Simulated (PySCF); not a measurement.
# HgF radical: EPR parameters, part 2 of 2

PySCF 2.14.0. Atoms count from 0. The steps go on from the part before.

### Step 5. EPR parameters: B3LYP/pcH-1 Hg:dyall-v2z (B3LYP), spin–orbit

Job settings and geometry (Å):

```
{"job": {"kind": "hepr", "xc": "B3LYP", "basis": {"default": "pcH-1", "Hg": "dyall-v2z"}, "rel": "so"}, "charge": 0, "multiplicity": 2}
F      1.037610    -0.024438     0.001559
Hg    -1.020157    -0.004367    -0.013628
```

With the program's defaults for keys left out, this is: B3LYP/pcH-1 Hg:dyall-v2z EPR parameters from three collinear SCF solutions, X2C with spin-orbit coupling, screened-nuclear two-electron part, Gaussian nuclei, gas phase.

Output:

```text
spin-free SCF
coarse grid: 14144 points
cycle   1  E = -19725.9292010814  dE = -7.567e-01  |g| = 7.625e-01  |ddm| = 1.297e+00
cycle   2  E = -19722.1668690713  dE =  3.762e+00  |g| = 3.085e+00  |ddm| = 2.157e+00
cycle   3  E = -19726.0627427259  dE = -3.896e+00  |g| = 3.307e-01  |ddm| = 1.783e+00
cycle   4  E = -19726.0565849813  dE =  6.158e-03  |g| = 3.274e-01  |ddm| = 3.752e-01
cycle   5  E = -19726.0772138735  dE = -2.063e-02  |g| = 6.240e-02  |ddm| = 1.090e-01
cycle   6  E = -19726.0787742434  dE = -1.560e-03  |g| = 1.191e-02  |ddm| = 4.678e-02
cycle   7  E = -19726.0788181077  dE = -4.386e-05  |g| = 5.408e-03  |ddm| = 1.237e-02
cycle   8  E = -19726.0788277443  dE = -9.637e-06  |g| = 1.884e-03  |ddm| = 6.374e-03
final grid: 27016 points
cycle   9  E = -19726.0725346520  dE = -4.230e-04  |g| = 5.664e-03  |ddm| = 2.829e-03
cycle  10  E = -19726.0725197841  dE =  1.487e-05  |g| = 7.619e-03  |ddm| = 8.514e-03
cycle  11  E = -19726.0725355249  dE = -1.574e-05  |g| = 2.880e-03  |ddm| = 7.676e-03
cycle  12  E = -19726.0725381723  dE = -2.647e-06  |g| = 1.023e-03  |ddm| = 2.682e-03
cycle  13  E = -19726.0725382666  dE = -9.428e-08  |g| = 9.545e-05  |ddm| = 3.510e-04
cycle  14  E = -19726.0725382708  dE = -4.213e-09  |g| = 4.594e-05  |ddm| = 1.020e-04
converged SCF energy = -19726.0725382708
two-component SCF, magnetisation along principal axis 1
cycle   1  E = -19714.2662397748  dE = -1.971e+04  |FDS-SDF| = 5.761e+02
cycle   2  E = -19746.8249740591  dE = -3.256e+01  |FDS-SDF| = 1.590e+00
cycle   3  E = -19746.8285030750  dE = -3.529e-03  |FDS-SDF| = 1.562e-01
cycle   4  E = -19746.8283720239  dE =  1.311e-04  |FDS-SDF| = 1.458e-01
cycle   5  E = -19746.8288015685  dE = -4.295e-04  |FDS-SDF| = 2.161e-02
cycle   6  E = -19746.8288218352  dE = -2.027e-05  |FDS-SDF| = 8.438e-03
cycle   7  E = -19746.8288326687  dE = -1.083e-05  |FDS-SDF| = 1.990e-03
cycle   8  E = -19746.8288336556  dE = -9.868e-07  |FDS-SDF| = 5.786e-04
cycle   9  E = -19746.8288341316  dE = -4.760e-07  |FDS-SDF| = 2.004e-04
cycle  10  E = -19746.8288342238  dE = -9.222e-08  |FDS-SDF| = 1.135e-04
cycle  11  E = -19746.8288342387  dE = -1.494e-08  |FDS-SDF| = 3.475e-05
converged, E = -19746.8288342387
two-component SCF, magnetisation along principal axis 2
cycle   1  E = -19714.2662397747  dE = -1.971e+04  |FDS-SDF| = 5.761e+02
cycle   2  E = -19746.8249718354  dE = -3.256e+01  |FDS-SDF| = 1.590e+00
cycle   3  E = -19746.8285019884  dE = -3.530e-03  |FDS-SDF| = 1.562e-01
cycle   4  E = -19746.8283717671  dE =  1.302e-04  |FDS-SDF| = 1.458e-01
cycle   5  E = -19746.8288016923  dE = -4.299e-04  |FDS-SDF| = 2.162e-02
cycle   6  E = -19746.8288222079  dE = -2.052e-05  |FDS-SDF| = 8.444e-03
cycle   7  E = -19746.8288331486  dE = -1.094e-05  |FDS-SDF| = 2.003e-03
cycle   8  E = -19746.8288342283  dE = -1.080e-06  |FDS-SDF| = 6.038e-04
cycle   9  E = -19746.8288347994  dE = -5.711e-07  |FDS-SDF| = 2.126e-04
cycle  10  E = -19746.8288349119  dE = -1.124e-07  |FDS-SDF| = 1.196e-04
cycle  11  E = -19746.8288349294  dE = -1.756e-08  |FDS-SDF| = 3.663e-05
converged, E = -19746.8288349294
two-component SCF, magnetisation along principal axis 3
cycle   1  E = -19714.2662397749  dE = -1.971e+04  |FDS-SDF| = 5.761e+02
cycle   2  E = -19746.8249718357  dE = -3.256e+01  |FDS-SDF| = 1.590e+00
cycle   3  E = -19746.8285019886  dE = -3.530e-03  |FDS-SDF| = 1.562e-01
cycle   4  E = -19746.8283717674  dE =  1.302e-04  |FDS-SDF| = 1.458e-01
cycle   5  E = -19746.8288016927  dE = -4.299e-04  |FDS-SDF| = 2.162e-02
cycle   6  E = -19746.8288222083  dE = -2.052e-05  |FDS-SDF| = 8.444e-03
cycle   7  E = -19746.8288331488  dE = -1.094e-05  |FDS-SDF| = 2.003e-03
cycle   8  E = -19746.8288342285  dE = -1.080e-06  |FDS-SDF| = 6.038e-04
cycle   9  E = -19746.8288347997  dE = -5.712e-07  |FDS-SDF| = 2.126e-04
cycle  10  E = -19746.8288349120  dE = -1.123e-07  |FDS-SDF| = 1.196e-04
cycle  11  E = -19746.8288349294  dE = -1.740e-08  |FDS-SDF| = 3.663e-05
converged, E = -19746.8288349294

g tensor 1.96331 1.96331 1.99311   isotropic 1.97325

Hyperfine (MHz)
atom isotope      a_iso        A1        A2        A3
  0    19F      110.34    -629.58    -629.58    1590.18
  1  199Hg    16474.72   16279.91   16279.91   16864.34

Field gradients (au) and densities at the nuclei (bohr^-3)
atom        Vxx        Vyy        Vzz        centre      nuclear mean
  0 F     -1.2457    -1.2457     2.4914        451.977        451.957
  1 Hg     1.5794     1.5794    -3.1588    2327718.355    2129542.292
without picture change
  1 Hg                          -5.0659                   6117087.967
```

Wall time 1.9 min (1 thread of Arm Neoverse V2, shared host); peak memory 0.85 GiB.

From this job:

| quantity | value |
| --- | --- |
| g(iso) | 1.9732 |

### Step 6. EPR parameters: BHandHLYP/pcH-1 Hg:dyall-v2z (BHandHLYP), spin–orbit

Job settings and geometry (Å):

```
{"job": {"kind": "hepr", "xc": "BHandHLYP", "basis": {"default": "pcH-1", "Hg": "dyall-v2z"}, "rel": "so"}, "charge": 0, "multiplicity": 2}
F      1.037610    -0.024438     0.001559
Hg    -1.020157    -0.004367    -0.013628
```

With the program's defaults for keys left out, this is: BHandHLYP/pcH-1 Hg:dyall-v2z EPR parameters from three collinear SCF solutions, X2C with spin-orbit coupling, screened-nuclear two-electron part, Gaussian nuclei, gas phase.

Output:

```text
spin-free SCF
coarse grid: 14144 points
cycle   1  E = -19725.1664929023  dE = -8.401e-01  |g| = 6.335e-01  |ddm| = 1.291e+00
cycle   2  E = -19724.7748406655  dE =  3.917e-01  |g| = 1.262e+00  |ddm| = 1.285e+00
cycle   3  E = -19725.2818235156  dE = -5.070e-01  |g| = 8.605e-02  |ddm| = 8.556e-01
cycle   4  E = -19725.2842157596  dE = -2.392e-03  |g| = 9.522e-02  |ddm| = 1.289e-01
cycle   5  E = -19725.2854422357  dE = -1.226e-03  |g| = 1.686e-02  |ddm| = 3.184e-02
cycle   6  E = -19725.2856877937  dE = -2.456e-04  |g| = 9.971e-03  |ddm| = 3.005e-02
cycle   7  E = -19725.2858064808  dE = -1.187e-04  |g| = 4.307e-03  |ddm| = 2.439e-02
cycle   8  E = -19725.2858411438  dE = -3.466e-05  |g| = 2.059e-03  |ddm| = 1.658e-02
cycle   9  E = -19725.2858475511  dE = -6.407e-06  |g| = 8.426e-04  |ddm| = 7.262e-03
final grid: 27016 points
cycle  10  E = -19725.2817707090  dE = -1.911e-04  |g| = 2.190e-03  |ddm| = 1.570e-03
cycle  11  E = -19725.2817707513  dE = -4.226e-08  |g| = 1.467e-03  |ddm| = 1.803e-03
cycle  12  E = -19725.2817710745  dE = -3.232e-07  |g| = 8.221e-04  |ddm| = 1.064e-03
cycle  13  E = -19725.2817712692  dE = -1.947e-07  |g| = 1.496e-04  |ddm| = 7.280e-04
cycle  14  E = -19725.2817713118  dE = -4.256e-08  |g| = 1.018e-04  |ddm| = 4.346e-04
cycle  15  E = -19725.2817713327  dE = -2.093e-08  |g| = 3.894e-05  |ddm| = 5.261e-04
cycle  16  E = -19725.2817713338  dE = -1.077e-09  |g| = 6.024e-06  |ddm| = 9.875e-05
converged SCF energy = -19725.2817713338
two-component SCF, magnetisation along principal axis 1
cycle   1  E = -19713.4832181201  dE = -1.971e+04  |FDS-SDF| = 5.757e+02
cycle   2  E = -19745.9840331002  dE = -3.250e+01  |FDS-SDF| = 3.456e+00
cycle   3  E = -19746.0021189138  dE = -1.809e-02  |FDS-SDF| = 1.351e-01
cycle   4  E = -19746.0023553610  dE = -2.364e-04  |FDS-SDF| = 9.669e-02
cycle   5  E = -19746.0025386431  dE = -1.833e-04  |FDS-SDF| = 1.689e-02
cycle   6  E = -19746.0025624360  dE = -2.379e-05  |FDS-SDF| = 3.920e-03
cycle   7  E = -19746.0025690441  dE = -6.608e-06  |FDS-SDF| = 1.985e-03
cycle   8  E = -19746.0025718553  dE = -2.811e-06  |FDS-SDF| = 1.067e-03
cycle   9  E = -19746.0025729462  dE = -1.091e-06  |FDS-SDF| = 4.930e-04
cycle  10  E = -19746.0025731803  dE = -2.341e-07  |FDS-SDF| = 2.461e-04
cycle  11  E = -19746.0025733002  dE = -1.199e-07  |FDS-SDF| = 1.358e-04
cycle  12  E = -19746.0025733473  dE = -4.708e-08  |FDS-SDF| = 5.935e-05
cycle  13  E = -19746.0025733528  dE = -5.566e-09  |FDS-SDF| = 2.570e-05
converged, E = -19746.0025733528
two-component SCF, magnetisation along principal axis 2
cycle   1  E = -19713.4832181200  dE = -1.971e+04  |FDS-SDF| = 5.757e+02
cycle   2  E = -19745.9840228632  dE = -3.250e+01  |FDS-SDF| = 3.456e+00
cycle   3  E = -19746.0021001667  dE = -1.808e-02  |FDS-SDF| = 1.350e-01
cycle   4  E = -19746.0023330518  dE = -2.329e-04  |FDS-SDF| = 9.669e-02
cycle   5  E = -19746.0025156208  dE = -1.826e-04  |FDS-SDF| = 1.687e-02
cycle   6  E = -19746.0025388720  dE = -2.325e-05  |FDS-SDF| = 3.888e-03
cycle   7  E = -19746.0025453866  dE = -6.515e-06  |FDS-SDF| = 1.981e-03
cycle   8  E = -19746.0025482734  dE = -2.887e-06  |FDS-SDF| = 1.084e-03
cycle   9  E = -19746.0025495285  dE = -1.255e-06  |FDS-SDF| = 5.320e-04
cycle  10  E = -19746.0025498397  dE = -3.112e-07  |FDS-SDF| = 2.727e-04
cycle  11  E = -19746.0025499988  dE = -1.591e-07  |FDS-SDF| = 1.394e-04
cycle  12  E = -19746.0025500470  dE = -4.817e-08  |FDS-SDF| = 5.812e-05
cycle  13  E = -19746.0025500519  dE = -4.893e-09  |FDS-SDF| = 2.567e-05
converged, E = -19746.0025500519
two-component SCF, magnetisation along principal axis 3
cycle   1  E = -19713.4832181199  dE = -1.971e+04  |FDS-SDF| = 5.757e+02
cycle   2  E = -19745.9840228633  dE = -3.250e+01  |FDS-SDF| = 3.456e+00
cycle   3  E = -19746.0021001667  dE = -1.808e-02  |FDS-SDF| = 1.350e-01
cycle   4  E = -19746.0023330520  dE = -2.329e-04  |FDS-SDF| = 9.669e-02
cycle   5  E = -19746.0025156211  dE = -1.826e-04  |FDS-SDF| = 1.687e-02
cycle   6  E = -19746.0025388720  dE = -2.325e-05  |FDS-SDF| = 3.888e-03
cycle   7  E = -19746.0025453864  dE = -6.514e-06  |FDS-SDF| = 1.981e-03
cycle   8  E = -19746.0025482732  dE = -2.887e-06  |FDS-SDF| = 1.084e-03
cycle   9  E = -19746.0025495288  dE = -1.256e-06  |FDS-SDF| = 5.320e-04
cycle  10  E = -19746.0025498398  dE = -3.111e-07  |FDS-SDF| = 2.727e-04
cycle  11  E = -19746.0025499990  dE = -1.592e-07  |FDS-SDF| = 1.394e-04
cycle  12  E = -19746.0025500473  dE = -4.833e-08  |FDS-SDF| = 5.812e-05
cycle  13  E = -19746.0025500521  dE = -4.784e-09  |FDS-SDF| = 2.567e-05
converged, E = -19746.0025500521

g tensor 1.97399 1.97399 1.99549   isotropic 1.98116

Hyperfine (MHz)
atom isotope      a_iso        A1        A2        A3
  0    19F      249.79    -397.11    -397.11    1543.61
  1  199Hg    18097.14   17946.88   17946.88   18397.65

Field gradients (au) and densities at the nuclei (bohr^-3)
atom        Vxx        Vyy        Vzz        centre      nuclear mean
  0 F     -1.1813    -1.1813     2.3627        451.591        451.571
  1 Hg     2.3431     2.3431    -4.6863    2324472.372    2126373.767
without picture change
  1 Hg                          -7.0427                   6108850.540
```

Wall time 2.2 min (1 thread of Arm Neoverse V2, shared host); peak memory 0.85 GiB.

In short:

```
quantity   value
  g(iso)  1.9812
```

### Step 7. Summary of results

What follows sums up all 2 parts.

```
                                                             quantity                                value
                                                          point group                                Cinfv
                                 rotational constants (main isotopes)                       6.87, 6.87 GHz
          g(iso) (step 3, BP86/pcH-1 Hg:dyall-v2z (BP86), spin–orbit)                               1.9649
          a(iso) (step 3, BP86/pcH-1 Hg:dyall-v2z (BP86), spin–orbit)   199Hg Hg1 16046.9, 19F F0 -8.4 MHz
            g(iso) (step 4, PBE/pcH-1 Hg:dyall-v2z (PBE), spin–orbit)                               1.9656
            a(iso) (step 4, PBE/pcH-1 Hg:dyall-v2z (PBE), spin–orbit)   199Hg Hg1 15970.9, 19F F0 18.9 MHz
        g(iso) (step 5, B3LYP/pcH-1 Hg:dyall-v2z (B3LYP), spin–orbit)                               1.9732
        a(iso) (step 5, B3LYP/pcH-1 Hg:dyall-v2z (B3LYP), spin–orbit)  199Hg Hg1 16474.7, 19F F0 110.3 MHz
g(iso) (step 6, BHandHLYP/pcH-1 Hg:dyall-v2z (BHandHLYP), spin–orbit)                               1.9812
a(iso) (step 6, BHandHLYP/pcH-1 Hg:dyall-v2z (BHandHLYP), spin–orbit)  199Hg Hg1 18097.1, 19F F0 249.8 MHz
```

In words: Relaxing lowered the energy by 0.226 eV in 3 steps; the close pair that moved most is F0–Hg1, from 2.315 to 2.058 Å.

Measured a(iso) of 199Hg: 22127 MHz (Feng, Duignan, Autschbach, Electron-nucleus hyperfine coupling calculated from restricted active space wavefunctions and an exact two-component Hamiltonian); step 3, BP86/pcH-1 Hg:dyall-v2z (BP86), spin–orbit gives 16047 MHz.

Measured a(iso) of 19F: 578 MHz (Feng, Duignan, Autschbach, Electron-nucleus hyperfine coupling calculated from restricted active space wavefunctions and an exact two-component Hamiltonian); step 3, BP86/pcH-1 Hg:dyall-v2z (BP86), spin–orbit gives -8 MHz.

Measured a(iso) of 199Hg: 22127 MHz (Feng, Duignan, Autschbach, Electron-nucleus hyperfine coupling calculated from restricted active space wavefunctions and an exact two-component Hamiltonian); step 4, PBE/pcH-1 Hg:dyall-v2z (PBE), spin–orbit gives 15971 MHz.

Measured a(iso) of 19F: 578 MHz (Feng, Duignan, Autschbach, Electron-nucleus hyperfine coupling calculated from restricted active space wavefunctions and an exact two-component Hamiltonian); step 4, PBE/pcH-1 Hg:dyall-v2z (PBE), spin–orbit gives 19 MHz.

Measured a(iso) of 199Hg: 22127 MHz (Feng, Duignan, Autschbach, Electron-nucleus hyperfine coupling calculated from restricted active space wavefunctions and an exact two-component Hamiltonian); step 5, B3LYP/pcH-1 Hg:dyall-v2z (B3LYP), spin–orbit gives 16475 MHz.

Measured a(iso) of 19F: 578 MHz (Feng, Duignan, Autschbach, Electron-nucleus hyperfine coupling calculated from restricted active space wavefunctions and an exact two-component Hamiltonian); step 5, B3LYP/pcH-1 Hg:dyall-v2z (B3LYP), spin–orbit gives 110 MHz.

Measured a(iso) of 199Hg: 22127 MHz (Feng, Duignan, Autschbach, Electron-nucleus hyperfine coupling calculated from restricted active space wavefunctions and an exact two-component Hamiltonian); step 6, BHandHLYP/pcH-1 Hg:dyall-v2z (BHandHLYP), spin–orbit gives 18097 MHz.

Measured a(iso) of 19F: 578 MHz (Feng, Duignan, Autschbach, Electron-nucleus hyperfine coupling calculated from restricted active space wavefunctions and an exact two-component Hamiltonian); step 6, BHandHLYP/pcH-1 Hg:dyall-v2z (BHandHLYP), spin–orbit gives 250 MHz.
